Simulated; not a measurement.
# Te7Pd20: one candidate structure, part 2 of 3

Aim: relax Te7Pd20 from this start, structure listed in a database for this formula (R-3, No. 148), and see where it ends.

DFT PBE, scalar-relativistic, plane waves, PAW.

### Step 3. The relaxation

Input file input.yaml:

```yaml
crystal:
  lattice:
    - [5.9748831565, 3.4496003988, 3.7602191157]
    - [-5.9748831565, 3.4496003988, 3.7602191157]
    - [0.0, -6.8992007975, 3.7602191157]
  atoms:
    - { symbol: Te, position: [0.0, 0.0, 0.0] }
    - { symbol: Te, position: [0.88102716, 0.4542055, 0.72281752] }
    - { symbol: Te, position: [0.72281752, 0.88102716, 0.4542055] }
    - { symbol: Te, position: [0.4542055, 0.72281752, 0.88102716] }
    - { symbol: Te, position: [0.11897284, 0.5457945, 0.27718248] }
    - { symbol: Te, position: [0.27718248, 0.11897284, 0.5457945] }
    - { symbol: Te, position: [0.5457945, 0.27718248, 0.11897284] }
    - { symbol: Pd, position: [0.38027049, 0.38027049, 0.38027049] }
    - { symbol: Pd, position: [0.61972951, 0.61972951, 0.61972951] }
    - { symbol: Pd, position: [0.32901763, 0.01174043, 0.22020626] }
    - { symbol: Pd, position: [0.22020626, 0.32901763, 0.01174043] }
    - { symbol: Pd, position: [0.01174043, 0.22020626, 0.32901763] }
    - { symbol: Pd, position: [0.67098237, 0.98825957, 0.77979374] }
    - { symbol: Pd, position: [0.77979374, 0.67098237, 0.98825957] }
    - { symbol: Pd, position: [0.98825957, 0.77979374, 0.67098237] }
    - { symbol: Pd, position: [0.14397032, 0.68277074, 0.98824474] }
    - { symbol: Pd, position: [0.98824474, 0.14397032, 0.68277074] }
    - { symbol: Pd, position: [0.68277074, 0.98824474, 0.14397032] }
    - { symbol: Pd, position: [0.85602968, 0.31722926, 0.01175526] }
    - { symbol: Pd, position: [0.01175526, 0.85602968, 0.31722926] }
    - { symbol: Pd, position: [0.31722926, 0.01175526, 0.85602968] }
    - { symbol: Pd, position: [0.68343832, 0.22323876, 0.4572817] }
    - { symbol: Pd, position: [0.4572817, 0.68343832, 0.22323876] }
    - { symbol: Pd, position: [0.22323876, 0.4572817, 0.68343832] }
    - { symbol: Pd, position: [0.31656168, 0.77676124, 0.5427183] }
    - { symbol: Pd, position: [0.5427183, 0.31656168, 0.77676124] }
    - { symbol: Pd, position: [0.77676124, 0.5427183, 0.31656168] }
basis:
  ecutwfc: 420
kpoints:
  mp_grid: { grid: [6, 6, 6] }
hamiltonian:
  xc: pbe
scf:
  occupations: { method: gaussian, width: 0.1 }
output:
  forces: true
  stress: true
  eigenvalues: true
  write_density: true
  write_potential: true
  elf: true
  volumetric_format: npy
relax:
  adjacent_minimum: "off"
  f_tol: 0.01
  max_steps: 80
  cell: { stress_tol: 0.05 }
```

Command:

```
dft run input.yaml --threads 8 --pin off --max-ram 20480MiB --backend cpu --events-out ev --progress --plain --runs-dir out
```

Output:

```text
Warning: RAYON_NUM_THREADS=8 ignored (pool sized by the plan → 8); use --threads N
Engine: dft, aarch64-unknown-linux-gnu
Pseudopotentials: kind: paw
Pseudopotential: Te, paw, valence charge 16, recommended cutoff 420 eV (normal), Te.paw
Pseudopotential: Pd, paw, valence charge 18, recommended cutoff 420 eV (normal), Pd.paw
Functional definition: PBE
  parameter kappa = 0.804
  parameter beta = 0.06672455060314922
  exchange = pbe_x(kappa = kappa, mu = beta*pi^2/3)
  correlation = pbe_c(beta = beta)
Crystal: 27 atoms, lattice volume = 465.010 Å³
Basis set: ecut = 420 eV, 9049 PW (Γ), exchange–correlation on 108×108×108 points (8 copies of the dense FFT grid, shifted against one another)
Bands: 284, of which v1, the nominal top of the filled ones, is band 236 counted from 1 (235 counted from 0)
Symmetry: 6 space group operations
Space group: R-3 (ITA 148), of the structure as read, at distance tolerance 7.7e-5 Å
k-points: 40 of 216
Non-local potential: Te, projectors of the file, l = 0: 2, l = 1: 2, l = 2: 2, l = 3: 2
Non-local potential: Pd, projectors of the file, l = 0: 2, l = 1: 2, l = 2: 2, l = 3: 1
PAW form: soft (Blöchl's): semilocal exchange-correlation on the pseudo side does not see the compensation charge
PAW one-centre angular grid: Te, 590 points (default); XC on 64 Gauss nodes
PAW one-centre angular grid: Pd, 590 points (default); XC on 64 Gauss nodes
Initial density: superposition of atomic densities (neutral atoms: chi_scale 0, normalization atom), corrected by the library's trained network
Initial wavefunctions: pseudopotential atomic-orbital guess
Functional: x = pbe(κ = 0.804, μ = 0.2195149727645171), c = pbe(β = 0.06672455060314922)
SCF iter   1: F=—  HF=-188324.194138 eV  |F-HF|=—  |Δ(HF+E_count)|=         —  Δρ=5.03e-3  dr2=1.46e-1  ethr=1.77e-3  ⟨swp⟩=5.8  Hψ=42902  notcnv=0  defer=202
preconditioner: auto → Kerker (q_TF=auto, 2.735 Å⁻¹)  [metal: Δε(μ)=0.019 eV  Ē_g=8.493 eV  σ=0.100 eV  W_gap=0.11  n_scr=164 (ndim 8)  ℏωp=26.8 eV  f_vac=0.000  D(μ)=12.23/eV (n_scr^D=80)]
SCF iter   2: F=—  HF=-188324.191495 eV  |F-HF|=—  |Δ(HF+E_count)|=   2.64e-3  Δρ=2.53e-3  dr2=4.71e-2  ethr=3.10e-5  ⟨swp⟩=1.2  Hψ=13112  notcnv=0  defer=308
SCF iter   3: F=—  HF=-188324.189711 eV  |F-HF|=—  |Δ(HF+E_count)|=   1.78e-3  Δρ=4.82e-4  dr2=4.60e-3  ethr=9.98e-6  ⟨swp⟩=2.4  Hψ=13244  notcnv=0  defer=308
SCF iter   4: F=—  HF=-188324.189195 eV  |F-HF|=—  |Δ(HF+E_count)|=   5.16e-4  Δρ=1.40e-4  dr2=3.44e-4  ethr=9.75e-7  ⟨swp⟩=2.0  Hψ=14368  notcnv=0  defer=308
SCF iter   5: F=—  HF=-188324.189165 eV  |F-HF|=—  |Δ(HF+E_count)|=   2.98e-5  Δρ=4.97e-5  dr2=4.15e-5  ethr=7.29e-8  ⟨swp⟩=2.0  Hψ=14404  notcnv=0  defer=308
SCF iter   6: F=—  HF=-188324.190029 eV  |F-HF|=—  |Δ(HF+E_count)|=   8.64e-4  Δρ=1.75e-5  dr2=3.00e-6  ethr=8.80e-9  ⟨swp⟩=2.0  Hψ=14370  notcnv=0  defer=308
SCF iter   7: F=—  HF=-188324.190029 eV  |F-HF|=—  |Δ(HF+E_count)|=   2.95e-7  Δρ=6.58e-6  dr2=4.12e-7  ethr=6.36e-10  ⟨swp⟩=2.1  Hψ=17386  notcnv=0  defer=308
SCF iter   8: F=-188324.190029 eV  HF=-188324.190029 eV  |F-HF|=2.36e-8  |Δ(HF+E_count)|=   4.82e-8  Δρ=2.39e-6  dr2=3.53e-8  ethr=2.12e-11  ⟨swp⟩=13.3  Hψ=78659  notcnv=0
SCF 1 converged in 8 iterations: F = -188324.190029 eV  dr2 = 3.53e-8
relax step   1: F+E_penalty+E_count = -188324.19002896 eV  Δ(F+E_penalty+E_count) = +0.000e0 eV  max|allowed force component| = 8.021e-2 eV/Å  Δτ_max = 0.0000 Å  P = +2.779 GPa  Ω = 465.010 Å³  (8 SCF iters, dr2 threshold 1.00e-7 eV, accepted)
[... 13 lines left out ...]
relax step   2: F+E_penalty+E_count = -188324.08771589 eV  Δ(F+E_penalty+E_count) = +1.023e-1 eV  max|allowed force component| = 6.353e-2 eV/Å  Δτ_max = 0.0086 Å  P = -3.665 GPa  Ω = 489.105 Å³  energy of the carried Pulay correction = -9.031e-3 eV  (6 SCF iters, dr2 threshold 2.70e-6 eV, rejected (line search))
[... 15 lines left out ...]
relax step   3: F+E_penalty+E_count = -188324.26853977 eV  Δ(F+E_penalty+E_count) = -7.851e-2 eV  max|allowed force component| = 1.219e-2 eV/Å  Δτ_max = 0.0058 Å  P = -0.179 GPa  Ω = 474.928 Å³  energy of the carried Pulay correction = -3.773e-3 eV  (10 SCF iters, accepted)
[... 11 lines left out ...]
relax step   4: F+E_penalty+E_count = -188324.27041891 eV  Δ(F+E_penalty+E_count) = -1.879e-3 eV  max|allowed force component| = 1.171e-2 eV/Å  Δτ_max = 0.0277 Å  P = -0.002 GPa  Ω = 473.857 Å³  energy of the carried Pulay correction = -3.370e-3 eV  (7 SCF iters, dr2 threshold 1.14e-7 eV, accepted)
[... 10 lines left out ...]
relax step   5: F+E_penalty+E_count = -188324.27072289 eV  Δ(F+E_penalty+E_count) = -3.040e-4 eV  max|allowed force component| = 3.274e-3 eV/Å  Δτ_max = 0.0044 Å  P = -0.002 GPa  Ω = 473.889 Å³  energy of the carried Pulay correction = -3.382e-3 eV  (6 SCF iters, dr2 threshold 8.57e-9 eV, accepted)
[... 10 lines left out ...]
relax step   6: F+E_penalty+E_count = -188324.27383269 eV  Δ(F+E_penalty+E_count) = -3.110e-3 eV  max|allowed force component| = 3.321e-3 eV/Å  Δτ_max = 0.0000 Å  P = -0.012 GPa  Ω = 473.889 Å³  stress off target by 1.78e-2 GPa  SCF on the basis re-selected at this cell (its energy is not comparable with the rows above)  (6 SCF iters)
basis re-selected at this cell: Δ(F+E_penalty+E_count) = -3.110e-3 eV, ΔP = -0.010 GPa vs the last step (what re-selecting the basis moved, of the pressure what is left beyond the Pulay correction that the steps carried, after the strain that the cell walked since its last selection, with what the two solves' SCF thresholds leave and, on support functions, any second-order correction that the steps lacked; it is no measure of the basis error at this ecutwfc). This SCF's stress stands 1.78e-2 GPa from its target on what of the cell is left free (relax.cell.stress_tol is 5.00e-2 GPa) and its largest allowed force component is 3.32e-3 eV/Å (relax.f_tol is 1.00e-2 eV/Å): within both
SCF converged after 6 iterations
Free energy (F): -188324.273833 eV
Harris-Foulkes:  -188324.273833 eV  (|F-HF|=2.91e-11)
Internal energy: -188324.211078 eV  (E = F + TS)
E sigma→0 (E₀):  -188324.242455 eV
Entropy (-TS):   -0.062754 eV (-2.324 meV/atom)
Fermi energy:    17.623470 eV
--- Per-component energies (eV) ---
  E_band       = -4556.037882
  E_kinetic    = 11573.329017
  E_local      = -44843.557148  (includes V_loc(G=0)·N_el)
  E_nonlocal   = 2197.501429
  E_hartree    = 20386.465037
  E_xc         = -4245.993150
  E_vxc        = -4965.768725  (∫ρ·V_xc dr)
  E_paw        = -107670.596269  (= ΣΔE_a)
  E_vpaw       = -9290.474947  (= ΣTr[D̂ρ^β])
  E_aug_tail   = 0.002649  (compensation charges beyond the density's cutoff)
  E_ewald      = -65721.362643
  E_smearing   = -0.062754  (= −TS)
  E_closure    = -0.000000  (closes the sum)
  Σ components = -188324.273833   (vs F -188324.273833, Δ=0.00e0)
--- Forces (eV/Å), atoms counted from 1 ---
  atom   1  Te     0.00000000    -0.00000000    -0.00000000
  atom   2  Te    -0.00176576     0.00188161     0.00332139
  atom   3  Te    -0.00074664    -0.00247000     0.00332139
  atom   4  Te     0.00251241     0.00058839     0.00332139
  atom   5  Te     0.00176576    -0.00188161    -0.00332139
  atom   6  Te     0.00074664     0.00247000    -0.00332139
  atom   7  Te    -0.00251241    -0.00058839    -0.00332139
  atom   8  Pd     0.00000000    -0.00000000    -0.00123660
  atom   9  Pd    -0.00000000     0.00000000     0.00123660
  atom  10  Pd    -0.00066865    -0.00025636     0.00215880
  atom  11  Pd     0.00055633    -0.00045089     0.00215880
  atom  12  Pd     0.00011231     0.00070724     0.00215880
  atom  13  Pd     0.00066865     0.00025636    -0.00215880
  atom  14  Pd    -0.00055633     0.00045089    -0.00215880
  atom  15  Pd    -0.00011231    -0.00070724    -0.00215880
  atom  16  Pd    -0.00028350     0.00124195     0.00147647
  atom  17  Pd    -0.00093381    -0.00086650     0.00147647
  atom  18  Pd     0.00121731    -0.00037545     0.00147647
  atom  19  Pd     0.00028350    -0.00124195    -0.00147647
  atom  20  Pd     0.00093381     0.00086650    -0.00147647
  atom  21  Pd    -0.00121731     0.00037545    -0.00147647
  atom  22  Pd    -0.00019115     0.00054574     0.00024396
  atom  23  Pd    -0.00037705    -0.00043842     0.00024396
  atom  24  Pd     0.00056821    -0.00010733     0.00024396
  atom  25  Pd     0.00019115    -0.00054574    -0.00024396
  atom  26  Pd     0.00037705     0.00043842    -0.00024396
  atom  27  Pd    -0.00056821     0.00010733    -0.00024396
  max |Σ_I F_I| component: 7.59e-18 eV/Å
--- Stress (GPa, compression-positive) ---
       -0.017767       0.000000       0.000000
       -0.000000      -0.017767       0.000000
        0.000000       0.000000      -0.000462
  P = ⅓ Tr σ = -0.0120 GPa (-0.120 kbar)
--- Band table (eV; the first three rows and the last of 40) ---
  k-point 0: bands = ["-66.7196", "-66.7183", "-66.7183", "-66.7172", "-66.7172", "-66.7163", "-66.5833", "-66.5733", "-66.4724", "-66.4708", "-66.4708", "-66.4674", "-66.4674", "-66.4655", "-66.3776", "-66.3774", "-66.3770", "-66.3770", "-66.3770", "-66.3770", "-32.5653", "-32.5609", "-32.5609", "-32.5410", "-32.5410", "-32.5390", "-32.5200", "-32.5200", "-32.5157", "-32.5157", "-32.5153", "-32.5120", "-32.4217", "-32.4217", "-32.4111", "-32.4111", "-32.4086", "-32.3964", "-32.3964", "-32.3913", "-32.3913", "-32.3883", "-32.3621", "-32.3620", "-32.3620", "-32.3570", "-32.3570", "-32.3549", "-32.2940", "-32.2478", "-32.2473", "-32.2437", "-32.2437", "-32.2424", "-32.2424", "-32.2239", "-32.2229", "-32.2229", "-32.2222", "-32.2222", "-32.2222", "-32.1826", "-32.1484", "-32.1484", "-32.1480", "-32.1480", "-32.1439", "-32.1368", "-32.1064", "-32.0949", "-32.0949", "-32.0747", "-32.0747", "-32.0684", "-32.0333", "-32.0266", "-32.0266", "-32.0266", "-32.0235", "-32.0235", "-20.4414", "-20.4414", "-20.4410", "-20.4410", "-20.4409", "-20.4408", "-20.4361", "-20.4361", "-20.4358", "-20.4358", "-20.4357", "-20.4357", "-20.4328", "-20.4328", "-20.4327", "-20.4324", "-20.4322", "-20.4322", "-20.4284", "-20.4284", "-20.4282", "-20.4281", "-20.4280", "-20.4280", "-20.4249", "-20.4249", "-20.4249", "-20.4249", "-20.4249", "-20.4245", "-20.4245", "-20.4245", "-20.4239", "-20.4239", "-20.4229", "4.3590", "5.0460", "5.0664", "5.0664", "5.1037", "5.1037", "5.2360", "11.1009", "11.1009", "11.2511", "11.2610", "11.2610", "11.3189", "11.7373", "11.9535", "11.9563", "11.9563", "12.0089", "12.0089", "12.0839", "12.0839", "12.0907", "12.3200", "12.3385", "12.3385", "12.6879", "12.6879", "12.6966", "13.5784", "13.6003", "13.6003", "13.7009", "13.7009", "13.7208", "13.8124", "13.8124", "13.8215", "13.8768", "13.8768", "13.9326", "13.9326", "14.0642", "14.0760", "14.0793", "14.0793", "14.2285", "14.2285", "14.2589", "14.3030", "14.3845", "14.3864", "14.3864", "14.4160", "14.4160", "14.4928", "14.6136", "14.6239", "14.6239", "14.7001", "14.7300", "14.7300", "14.7576", "14.8505", "14.8556", "14.8556", "14.8756", "14.8756", "14.9399", "14.9591", "14.9710", "14.9710", "15.1047", "15.1047", "15.1096", "15.1096", "15.2444", "15.2444", "15.2650", "15.3852", "15.4279", "15.4368", "15.4368", "15.5431", "15.5431", "15.6045", "15.6045", "15.6211", "15.6211", "15.6480", "15.7460", "15.7460", "15.7889", "15.8961", "15.9024", "15.9024", "15.9108", "16.1094", "16.1890", "16.1890", "16.2381", "16.2923", "16.2923", "16.3588", "16.3588", "16.4052", "16.4408", "16.4408", "16.4750", "16.5279", "16.5279", "16.6145", "16.6145", "16.7240", "16.7765", "16.7765", "16.8975", "16.8975", "16.9526", "17.1070", "17.3171", "17.4144", "17.4144", "17.7823", "18.0496", "18.0724", "18.0724", "18.9943", "19.0827", "19.0827", "20.2470", "20.2824", "20.3919", "20.3919", "20.8471", "20.8471", "20.9599", "21.3838", "21.3838", "21.5012", "21.6624", "21.6624", "22.3407", "22.3407", "22.5024", "22.5904", "22.6912", "22.6912", "23.2580", "23.3015", "23.3015", "23.4157", "23.9725", "23.9725", "24.0589", "24.0589", "24.2803", "24.3938", "25.2064", "25.2387", "25.3671", "25.3671", "25.3745", "25.3745", "25.9032", "26.0059", "26.0059", "26.0254", "26.0254", "26.4623"]
[... 3 lines left out ...]
--- Relaxed structure (5 steps of the walk, 4 accepted, 1 SCFs on fresh bases) ---
  F+E_penalty+E_count = -188324.27383269 eV   max|allowed force component| = 3.321e-3 eV/Å   (the final SCF, on the basis selected at the relaxed cell)
  cell:  # Å, volume = 473.8889 Å³
    - [6.008433131625655, 3.468970485968734, 3.7893388965061856]
    - [-6.008433131625655, 3.468970485968734, 3.7893388965061856]
    - [-7.717353703872944e-19, -6.93794097188708, 3.789338896552313]
  atoms:
    - { symbol: Te, position: [-4.5963533341585574e-21, 7.80238638105888e-22, 2.7482078857355728e-21] }
    - { symbol: Te, position: [0.880953935384861, 0.45429459883186096, 0.7222808102508329] }
    - { symbol: Te, position: [0.7222808102508327, 0.8809539353848608, 0.45429459883186085] }
    - { symbol: Te, position: [0.45429459883186074, 0.7222808102508327, 0.880953935384861] }
    - { symbol: Te, position: [0.11904606461513914, 0.545705401168139, 0.2777191897491672] }
    - { symbol: Te, position: [0.27771918974916715, 0.11904606461513906, 0.545705401168139] }
    - { symbol: Te, position: [0.545705401168139, 0.27771918974916715, 0.11904606461513911] }
    - { symbol: Pd, position: [0.37992724048043397, 0.37992724048043397, 0.3799272404804341] }
    - { symbol: Pd, position: [0.620072759519566, 0.620072759519566, 0.620072759519566] }
    - { symbol: Pd, position: [0.33044922524066145, 0.01014351302723493, 0.22074945196899248] }
    - { symbol: Pd, position: [0.22074945196899243, 0.3304492252406614, 0.010143513027234902] }
    - { symbol: Pd, position: [0.01014351302723493, 0.22074945196899246, 0.33044922524066156] }
    - { symbol: Pd, position: [0.6695507747593388, 0.9898564869727652, 0.7792505480310077] }
    - { symbol: Pd, position: [0.7792505480310075, 0.6695507747593386, 0.9898564869727652] }
    - { symbol: Pd, position: [0.9898564869727651, 0.7792505480310077, 0.6695507747593387] }
    - { symbol: Pd, position: [0.14382683082192588, 0.6834430598149139, 0.9886293311530997] }
    - { symbol: Pd, position: [0.9886293311530996, 0.14382683082192588, 0.683443059814914] }
    - { symbol: Pd, position: [0.6834430598149138, 0.9886293311530996, 0.143826830821926] }
    - { symbol: Pd, position: [0.8561731691780741, 0.3165569401850862, 0.011370668846900245] }
    - { symbol: Pd, position: [0.011370668846900411, 0.8561731691780741, 0.31655694018508607] }
    - { symbol: Pd, position: [0.31655694018508607, 0.011370668846900356, 0.8561731691780741] }
    - { symbol: Pd, position: [0.6809595189412025, 0.22175343434318473, 0.4591657482872799] }
    - { symbol: Pd, position: [0.45916574828727985, 0.6809595189412025, 0.22175343434318476] }
    - { symbol: Pd, position: [0.22175343434318473, 0.45916574828727985, 0.6809595189412025] }
    - { symbol: Pd, position: [0.3190404810587978, 0.7782465656568154, 0.5408342517127204] }
    - { symbol: Pd, position: [0.5408342517127201, 0.3190404810587975, 0.7782465656568154] }
    - { symbol: Pd, position: [0.7782465656568155, 0.5408342517127205, 0.31904048105879773] }
```

Run time: 8.9 min. Hardware: 8 threads of Arm Neoverse V1, shared host; peak memory 6.7 GiB.

Step by step:

```
step  E - E(step 1) (eV/cell)  largest force component (eV/Å)  pressure (GPa)  volume (Å³)
   1                   0.0000                          0.0802            2.78       465.01
   2                   0.1023                          0.0635           -3.66       489.10
   3                  -0.0785                          0.0122           -0.18       474.93
   4                  -0.0804                          0.0117            0.00       473.86
   5                  -0.0807                          0.0033            0.00       473.89
   6                  -0.0838                          0.0033           -0.01       473.89
```

Step 1 is the start. Step 6 repeats the geometry before it on a plane-wave basis chosen anew for that cell, so its energy need not be comparable with the rows above. Step 2 was tried and not accepted.

|  | before | after | change |
| --- | --- | --- | --- |
| a (Å) | 7.857 | 7.905 | +0.6 % |
| b (Å) | 7.857 | 7.905 | +0.6 % |
| c (Å) | 7.857 | 7.905 | +0.6 % |
| α (°) | 99.00 | 98.94 | -0.1 % |
| β (°) | 99.00 | 98.94 | -0.1 % |
| γ (°) | 99.00 | 98.94 | -0.1 % |
| volume (Å³/atom) | 17.22 | 17.55 | +1.9 % |
| shortest distance (Å) | 2.641 | 2.663 | +0.8 % |
| space group (0.01 Å) | R-3 | R-3 | same |

Forces and stress were held to the start's 6 operations: a distortion of lower symmetry was not tested.

Density in a lattice plane of the grid's cell (edges 7.91 and 7.91 Å, at 0.000 of the third edge), which holds Te and Pd.

Ten even steps from ' ' (0.06 e/Å³) to '@' (17.58 e/Å³):
```
++::          ....                          ..--
            ::++**--..                          
          ..==####==..        ..----..          
            --++==::        ..++##**::          
                            ::++##++..          
                              ::::..            
                                                
                                                
                                                
                                                
                                                
                                                
                                                
              ..::::                            
            ..++##++::                          
            ::**##++..        ::==++--          
            ..----..        ..==####==..        
                            ..--**++::          
++--..                          ....          ::
@@**..                                      ..**
```
Columns run along the first of these edges and rows up along the second, over one cell in 24 and 20 even steps from the bottom left corner. Atoms in the plane (fractional): Te at (1.00, 0.00), Pd at (0.33, 0.22), Pd at (0.67, 0.78), Pd at (0.68, 0.14), Pd at (0.32, 0.86).

ELF in the same plane.

Ten even steps from '0' (0.03) to '9' (0.56):
```
027853578742222232247861
788635988973222355435887
886337955973225999843688
433237989952248857953344
222224676432248868942222
322223333322237998532223
322245776532123443333233
222467888742112346775333
223677888841013689887532
123678889841014898887632
223578898631014888877632
233357764321124788876422
333233334432123567754222
332223589973222333332222
222224986884223467642222
444335975884225998973233
888634899952237955973368
778853455322237988953688
016874223222224787535872
704874233322122333247840
```
Columns run along the first of these edges and rows up along the second, over one cell in 24 and 20 even steps from the bottom left corner. Atoms in the plane (fractional): Te at (1.00, 0.00), Pd at (0.33, 0.22), Pd at (0.67, 0.78), Pd at (0.68, 0.14), Pd at (0.32, 0.86).

Both are smooth fields of the valence electrons: close to the nuclei they are not physical.

Maxima of ELF outside the ion cores: 0.52 beside Te, off the lines to its neighbours, 1.2 Å from Te; 0.49 on the Te–Pd line, 1.1 Å from Te.

(Continued in part 3 of 3.)
